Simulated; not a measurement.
# The nickel atom (triplet): density functionals in def2-QZVPP, part 2 of 2

Gaussian basis; def2-QZVPP, all electrons in the functionals, frozen cores in the correlation of double hybrids and RPA. Earlier steps stand in the parts before.

### 11 r2SCAN0 (unrestricted)

in.yaml reads:

```yaml
crystal:
  periodic: [false, false, false]
  atoms:
    - {symbol: Ni, position_ang: [0.000000, 0.000000, 0.000000]}
basis:
  gaussian: {orbitals: "def2-QZVPP.json"}
magnetization: {spin_polarized: true, initial_magnetization: 2}
hamiltonian: {xc: {name: r2SCAN0}}
```

The run is started by

```console
$ dft run in.yaml --threads 1 --pin off --events-out ev --progress --plain --max-ram 2611MiB
```

What it wrote (excerpt; [...] marks lines left out):

```text
Functional definition: r2SCAN0
  name "r2SCAN0"
  cite "Bursch, Neugebauer, Ehlert & Grimme, J. Chem. Phys. 156, 134105 (2022) doi:10.1063/5.0086040"
  cite "Furness, Kaplan, Ning, Perdew & Sun, J. Phys. Chem. Lett. 11, 8208 (2020) doi:10.1021/acs.jpclett.0c02405"
  cite "Furness, Kaplan, Ning, Perdew & Sun, J. Phys. Chem. Lett. 11, 9248 (2020) doi:10.1021/acs.jpclett.0c03077"
  parent r2scan
[...]
642 factors; their error is unknown
[...]
mean field -41041.46074115 eV, -1508.2458633362 hartree, gradient 4.8e-6 eV, S^2 2.003864; 10 other end points of the search recorded, 0 dependent functions left out
reference -41041.46075686 eV, -1508.2458639132 hartree; 15, 13 occupied and 85, 87 virtual orbitals, 642 factors
Total energy: -41041.46075686 eV, -1508.2458639132 hartree
```

Wall time 34 s (1 thread of Intel Xeon, shared host); peak memory 0.27 GiB.

From the report: ⟨S²⟩ of the determinant 2.004 (pure triplet: 2.00).

### 12 BHLYP (unrestricted)

in.yaml: that of step 11 with these lines changed.

```diff
@@ -7,2 +7,2 @@
 magnetization: {spin_polarized: true, initial_magnetization: 2}
-hamiltonian: {xc: {name: r2SCAN0}}
+hamiltonian: {xc: {name: BHLYP}}
```

Launched as before.

What it wrote (excerpt; [...] marks lines left out):

```text
Functional definition: BHLYP
  name "BHLYP"
  cite "Becke, J. Chem. Phys. 98, 1372 (1993) doi:10.1063/1.464304"
  cite "Becke, Phys. Rev. A 38, 3098 (1988) doi:10.1103/PhysRevA.38.3098"
  cite "Lee, Yang & Parr, Phys. Rev. B 37, 785 (1988) doi:10.1103/PhysRevB.37.785"
[...]
740 factors; their error is unknown
[...]
mean field -41042.14207405 eV, -1508.2709018581 hartree, gradient 1.8e-6 eV, S^2 2.002974; 14 other end points of the search recorded, 0 dependent functions left out
reference -41042.14217432 eV, -1508.2709055431 hartree; 15, 13 occupied and 85, 87 virtual orbitals, 740 factors
Total energy: -41042.14217432 eV, -1508.2709055431 hartree
```

Run time: 25 s. Hardware: 1 thread of Intel Xeon, shared host; peak memory 0.26 GiB.

From the report: ⟨S²⟩ of the determinant 2.003 (pure triplet: 2.00).

### 13 CAM-B3LYP (unrestricted)

in.yaml: that of step 12 with these lines changed.

```diff
@@ -7,2 +7,2 @@
 magnetization: {spin_polarized: true, initial_magnetization: 2}
-hamiltonian: {xc: {name: BHLYP}}
+hamiltonian: {xc: {name: CAM-B3LYP}}
```

The command is unchanged.

What it wrote (excerpt; [...] marks lines left out):

```text
Functional definition: CAM-B3LYP
  name "CAM-B3LYP"
  cite "Yanai, Tew & Handy, Chem. Phys. Lett. 393, 51 (2004) doi:10.1016/j.cplett.2004.06.011"
  cite "Iikura, Tsuneda, Yanai & Hirao, J. Chem. Phys. 115, 3540 (2001) doi:10.1063/1.1383587"
  cite "Becke, Phys. Rev. A 38, 3098 (1988) doi:10.1103/PhysRevA.38.3098"
  cite "Lee, Yang & Parr, Phys. Rev. B 37, 785 (1988) doi:10.1103/PhysRevB.37.785"
  cite "Vosko, Wilk & Nusair, Can. J. Phys. 58, 1200 (1980) doi:10.1139/p80-159"
[...]
  # Exact exchange under (alpha + beta erf(omega r))/r, Becke's under what is left of 1/r.
[...]
616 factors; their error is unknown
107 factors; integrals over basis functions are off by at most 2.5e-4 eV
[...]
mean field -41045.85414917 eV, -1508.4073181028 hartree, gradient 4.8e-6 eV, S^2 2.000515; 8 other end points of the search recorded, 0 dependent functions left out
reference -41045.85422399 eV, -1508.4073208525 hartree; 15, 13 occupied and 85, 87 virtual orbitals, 616 factors
Total energy: -41045.85422399 eV, -1508.4073208525 hartree
```

It took 30 s on 1 thread of Intel Xeon, shared host; peak memory 0.25 GiB.

From the report: ⟨S²⟩ of the determinant 2.001 (pure triplet: 2.00).

### 14 wB97X-V (unrestricted)

in.yaml: that of step 13 with these lines changed.

```diff
@@ -7,2 +7,2 @@
 magnetization: {spin_polarized: true, initial_magnetization: 2}
-hamiltonian: {xc: {name: CAM-B3LYP}}
+hamiltonian: {xc: {name: wB97X-V}}
```

Same command.

What it wrote (excerpt; [...] marks lines left out):

```text
Functional definition: wB97X-V
  name "wB97X-V"
  cite "Mardirossian & Head-Gordon, Phys. Chem. Chem. Phys. 16, 9904 (2014) doi:10.1039/C3CP54374A"
  cite "Becke, J. Chem. Phys. 107, 8554 (1997) doi:10.1063/1.475007"
  cite "Vydrov & Van Voorhis, J. Chem. Phys. 133, 244103 (2010) doi:10.1063/1.3521275"
[...]
      + integral(e_c_pw_opposite_spin*poly(b97_u_opposite, cos0, cos1)) + vv10(b, c)
587 factors; their error is unknown
88 factors; integrals over basis functions are off by at most 1.5e-4 eV
[...]
mean field -41038.81978411 eV, -1508.1488099548 hartree, gradient 4.4e-6 eV, S^2 2.000539; 8 other end points of the search recorded, 0 dependent functions left out
reference -41038.81978634 eV, -1508.1488100368 hartree; 15, 13 occupied and 85, 87 virtual orbitals, 587 factors
Total energy: -41038.81978634 eV, -1508.1488100368 hartree
```

Wall time 42 s (1 thread of Intel Xeon, shared host); peak memory 0.29 GiB.

From the report: ⟨S²⟩ of the determinant 2.001 (pure triplet: 2.00).

### 15 wB97M-V (unrestricted)

in.yaml: that of step 14 with these lines changed.

```diff
@@ -7,2 +7,3 @@
 magnetization: {spin_polarized: true, initial_magnetization: 2}
-hamiltonian: {xc: {name: wB97X-V}}
+hamiltonian: {xc: {name: wB97M-V}}
+output: {orbitals: {seedname: orbitals}}
```

The command is unchanged.

What it wrote (excerpt; [...] marks lines left out):

```text
Functional definition: wB97M-V
  name "wB97M-V"
  cite "Mardirossian & Head-Gordon, J. Chem. Phys. 144, 214110 (2016) doi:10.1063/1.4952647"
  cite "Becke, J. Chem. Phys. 107, 8554 (1997) doi:10.1063/1.475007"
  cite "Vydrov & Van Voorhis, J. Chem. Phys. 133, 244103 (2010) doi:10.1063/1.3521275"
  # Of w^i u^j: cxij and so on, Table III.
[...]
  gx(w, u) = 1 - cx + cx01*u + cx10*w
  gss(w, u) = css00 + css04*u^4 + css10*w + css20*w^2 + css43*w^4*u^3
  gos(w, u) = cos00 + cos10*w + (cos20 + cos21*u)*w^2 + (cos60 + cos61*u)*w^6
[...]
      + integral(e_c_pw_mod_opposite_spin*gos(b97_w_opposite, b97_u_opposite)) + vv10(b, c)
584 factors; their error is unknown
88 factors; integrals over basis functions are off by at most 1.5e-4 eV
[...]
mean field -41040.82679589 eV, -1508.2225662773 hartree, gradient 1.1e-5 eV, S^2 2.002869; 4 other end points of the search recorded, 0 dependent functions left out
reference -41040.82682937 eV, -1508.2225675079 hartree; 15, 13 occupied and 85, 87 virtual orbitals, 584 factors
Total energy: -41040.82682937 eV, -1508.2225675079 hartree
```

It took 26 s on 1 thread of Intel Xeon, shared host; peak memory 0.31 GiB.

From the report: ⟨S²⟩ of the determinant 2.003 (pure triplet: 2.00).

### 16 HSE06 (unrestricted)

in.yaml: that of step 15 with these lines changed.

```diff
@@ -7,3 +7,2 @@
 magnetization: {spin_polarized: true, initial_magnetization: 2}
-hamiltonian: {xc: {name: wB97M-V}}
-output: {orbitals: {seedname: orbitals}}
+hamiltonian: {xc: {name: HSE06}}
```

The command is unchanged.

What it wrote (excerpt; [...] marks lines left out):

```text
Functional definition: HSE06
  name "HSE06"
  cite "Heyd, Scuseria & Ernzerhof, J. Chem. Phys. 118, 8207 (2003) doi:10.1063/1.1564060"
  cite "Krukau, Vydrov, Izmaylov & Scuseria, J. Chem. Phys. 125, 224106 (2006) doi:10.1063/1.2404663"
  cite "Heyd & Scuseria, J. Chem. Phys. 120, 7274 (2004) doi:10.1063/1.1668634"
  cite "Ernzerhof & Perdew, J. Chem. Phys. 109, 3313 (1998) doi:10.1063/1.476928"
  cite "Perdew, Burke & Ernzerhof, Phys. Rev. Lett. 77, 3865 (1996) doi:10.1103/PhysRevLett.77.3865"
  parent pbe
[...]
  # The whole range is PBE's own exchange, as in plane waves. The composition of these papers is wPBEh.
[...]
642 factors; their error is unknown
29 factors; integrals over basis functions are off by at most 9.8e-5 eV
[...]
mean field -41036.68352076 eV, -1508.0703037248 hartree, gradient 1.4e-6 eV, S^2 2.000396; 20 other end points of the search recorded, 0 dependent functions left out
reference -41036.68355725 eV, -1508.0703050657 hartree; 15, 13 occupied and 85, 87 virtual orbitals, 642 factors
Total energy: -41036.68355725 eV, -1508.0703050657 hartree
```

Wall time 45 s (1 thread of Intel Xeon, shared host).

From the report: ⟨S²⟩ of the determinant 2.000 (pure triplet: 2.00).

### 17 B2PLYP (unrestricted)

in.yaml: that of step 16 with these lines changed.

```diff
@@ -7,2 +7,3 @@
 magnetization: {spin_polarized: true, initial_magnetization: 2}
-hamiltonian: {xc: {name: HSE06}}
+hamiltonian: {xc: {name: B2PLYP}}
+correlation: {electrons: outside_noble_gas}
```

Same command.

What it wrote (excerpt; [...] marks lines left out):

```text
Functional definition: B2PLYP
  name "B2PLYP"
  cite "Grimme, J. Chem. Phys. 124, 034108 (2006) doi:10.1063/1.2148954"
  cite "Becke, Phys. Rev. A 38, 3098 (1988) doi:10.1103/PhysRevA.38.3098"
  cite "Lee, Yang & Parr, Phys. Rev. B 37, 785 (1988) doi:10.1103/PhysRevB.37.785"
[...]
694 factors; integrals over basis functions are off by at most 1.9e-4 eV
[...]
mean field -41032.45112977 eV, -1507.9147662247 hartree, gradient 1.9e-6 eV, S^2 2.003348; 14 other end points of the search recorded, 0 dependent functions left out
9 core orbitals not correlated: weight in the atoms' cores, before any rotation towards them, 1.000 or more for the frozen orbitals, at most 0.000 for the correlated occupied ones
reference -41032.45122306 eV, -1507.9147696531 hartree; 6, 4 occupied and 85, 87 virtual orbitals, 694 factors
second order -10.95418860 eV of doubles, -0.00000000 eV of singles
Total energy: -41035.40885398 eV, -1508.0234605847 hartree
```

Wall time 35 s (1 thread of Intel Xeon, shared host); peak memory 0.27 GiB.

From the report: ⟨S²⟩ of the determinant 2.003 (pure triplet: 2.00).

### 18 PBE-QIDH (unrestricted)

in.yaml: that of step 17 with these lines changed.

```diff
@@ -7,3 +7,3 @@
 magnetization: {spin_polarized: true, initial_magnetization: 2}
-hamiltonian: {xc: {name: B2PLYP}}
+hamiltonian: {xc: {name: PBE-QIDH}}
 correlation: {electrons: outside_noble_gas}
```

Launched as before.

What it wrote (excerpt; [...] marks lines left out):

```text
Functional definition: PBE-QIDH
  name "PBE-QIDH"
  cite "Brémond, Sancho-García, Pérez-Jiménez & Adamo, J. Chem. Phys. 141, 031101 (2014) doi:10.1063/1.4890314"
  cite "Perdew, Burke & Ernzerhof, Phys. Rev. Lett. 77, 3865 (1996) doi:10.1103/PhysRevLett.77.3865"
[...]
694 factors; integrals over basis functions are off by at most 1.9e-4 eV
[...]
mean field -41026.12773043 eV, -1507.6823855853 hartree, gradient 3.6e-6 eV, S^2 2.003972; 10 other end points of the search recorded, 0 dependent functions left out
9 core orbitals not correlated: weight in the atoms' cores, before any rotation towards them, 1.000 or more for the frozen orbitals, at most 0.000 for the correlated occupied ones
reference -41026.12773906 eV, -1507.6823859023 hartree; 6, 4 occupied and 85, 87 virtual orbitals, 694 factors
second order -10.22670755 eV of doubles, -0.00000000 eV of singles
Total energy: -41029.53664158 eV, -1507.8076607592 hartree
```

Run time: 31 s. Hardware: 1 thread of Intel Xeon, shared host.

From the report: ⟨S²⟩ of the determinant 2.004 (pure triplet: 2.00).

### 19 Side by side

| functional | energy (eV) | ⟨S²⟩ | time |
| --- | --- | --- | --- |
| SPW92 | -40970.7033 | 2.000 | 12 s |
| PBE | -41036.8036 | 2.001 | 20 s |
| BLYP | -41045.9706 | 2.001 | 22 s |
| revPBE | -41040.7929 | 2.001 | 29 s |
| r2SCAN | -41042.6693 | 2.004 | 76 s |
| B97M-V | -41034.4641 | 2.004 | 52 s |
| PBE0 | -41036.7937 | 2.000 | 32 s |
| B3LYP | -41044.6604 | 2.000 | 20 s |
| r2SCANh | -41042.1375 | 2.003 | 56 s |
| r2SCAN0 | -41041.4608 | 2.004 | 34 s |
| BHLYP | -41042.1422 | 2.003 | 25 s |
| CAM-B3LYP | -41045.8542 | 2.001 | 30 s |
| wB97X-V | -41038.8198 | 2.001 | 42 s |
| wB97M-V | -41040.8268 | 2.003 | 26 s |
| HSE06 | -41036.6836 | 2.000 | 45 s |
| B2PLYP | -41035.4089 | 2.003 | 35 s |
| PBE-QIDH | -41029.5366 | 2.004 | 31 s |

Orbital levels of the runs that wrote orbitals: PBE HOMO -4.03, LUMO -3.93 eV; PBE0 HOMO -5.30, LUMO -2.52 eV; wB97M-V HOMO -7.17, LUMO -1.18 eV.

### 20 What came out

The summary covers parts 1 to 2.

| quantity | value |
| --- | --- |
| spread of total energies | 75.3 eV |
| quickest, slowest | SPW92 12 s, r2SCAN 76 s |

In words: Total energies of different functionals can't be ranked; only differences within one functional count. These atomic energies are the zero for atomisation energies at the same level.
